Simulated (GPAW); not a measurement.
Runs of GPAW 26.7.0 on AlSn. It takes space group P-6m2 (No. 187, hexagonal). The conventional cell has a = 4.198 Å, b = 4.198 Å, c = 3.307 Å, α = 90.00°, β = 90.00°, γ = 120.00°. Sn (site symmetry -6m2) has 6 Al at 2.93 Å and 2 Sn at 3.31 Å as nearest neighbours. Al (site symmetry -6m2) is surrounded by 6 Sn at 2.93 Å and 2 Al at 3.31 Å. The cell comes from a database or a generator and needn't be the stable form of this composition.

```csv
task,level,potentials or basis,cell,k mesh,band path,band points,optimizer,fmax,max steps,gap on the mesh (eV),pressure (GPa),relaxed volume (Å³/atom)
band structure,PBEsol,"PAW data sets generated in the run's folder for this functional, pw",as given,7 × 7 × 8,"GMKGALHA,LM,KH",100,-,-,-,-,-1.9,-
band structure,LDA,"the program's PAW data sets (release 1.2.1) made for this functional, pw",as given,7 × 7 × 8,"GMKGALHA,LM,KH",100,-,-,-,-,-3.1,-
relaxation of cell and atoms,PBEsol+D3,"PAW data sets generated in the run's folder for this functional, pw",relaxed,6 × 6 × 7,-,-,BFGS,0.02 eV/Å,60,none,0.0,(a)
relaxation of cell and atoms,PBEsol,"PAW data sets generated in the run's folder for this functional, pw",relaxed,6 × 6 × 7,-,-,BFGS,0.02 eV/Å,60,none,0.0,24.27
relaxation of cell and atoms,PBEsol+D4,"PAW data sets generated in the run's folder for this functional, pw",relaxed,6 × 6 × 7,-,-,BFGS,0.02 eV/Å,60,none,0.0,(b)
relaxation of cell and atoms,PBEsol+D3(BJ),"PAW data sets generated in the run's folder for this functional, pw",relaxed,6 × 6 × 7,-,-,BFGS,0.02 eV/Å,60,none,0.0,23.40
relaxation of cell and atoms,PBEsol+D3(BJ)+ATM,"PAW data sets generated in the run's folder for this functional, pw",relaxed,6 × 6 × 7,-,-,BFGS,0.02 eV/Å,60,none,0.0,23.47
single point,PBEsol,"PAW data sets generated in the run's folder for this functional, pw","atoms moved at random, drawn with an rms of 0.05 Å",7 × 7 × 8,-,-,-,-,-,none,-1.9,-
single point,PBEsol,"PAW data sets generated in the run's folder for this functional, pw",as given,7 × 7 × 8,-,-,-,-,-,none,-1.9,-
```

Alike in all rows: no spin polarisation; cutoff (eV) 600; smearing fermi-dirac 0.05 eV.

**Question.** Estimate the missing entries.

**Answer.** (a) 23.75; (b) 23.72.

Caveats: the real-space grid changes only in steps as the cell moves (some runs); pairwise dispersion overbinds metals, which lowers pressure and volume (some runs); spin-orbit coupling is left out, which moves the levels of the heavy elements (some runs).

A k mesh can miss the band edges, and the runs leave out spin-orbit coupling on Sn.

A gap of «none» marks a metal or a gap under the smearing width.

Run times: 9 timed runs behind this (inputs of 2 atoms) needed 16 s to 1.8 min of wall time each (median 78 s), on one thread of Arm Neoverse V2 or Intel Xeon Platinum 8259CL (Skylake/Cascade Lake). Of these: PBEsol single point (2 runs), 16 to 63 s each; LDA band structure, 43 s; PBEsol band structure, 45 s; PBEsol+D3(BJ) cell relaxation, 85 s; PBEsol cell relaxation, 95 s; PBEsol+D4 cell relaxation, 1.8 min. The times give a sense of scale, and aren't a controlled comparison. The hosts were shared, so the times are rough.
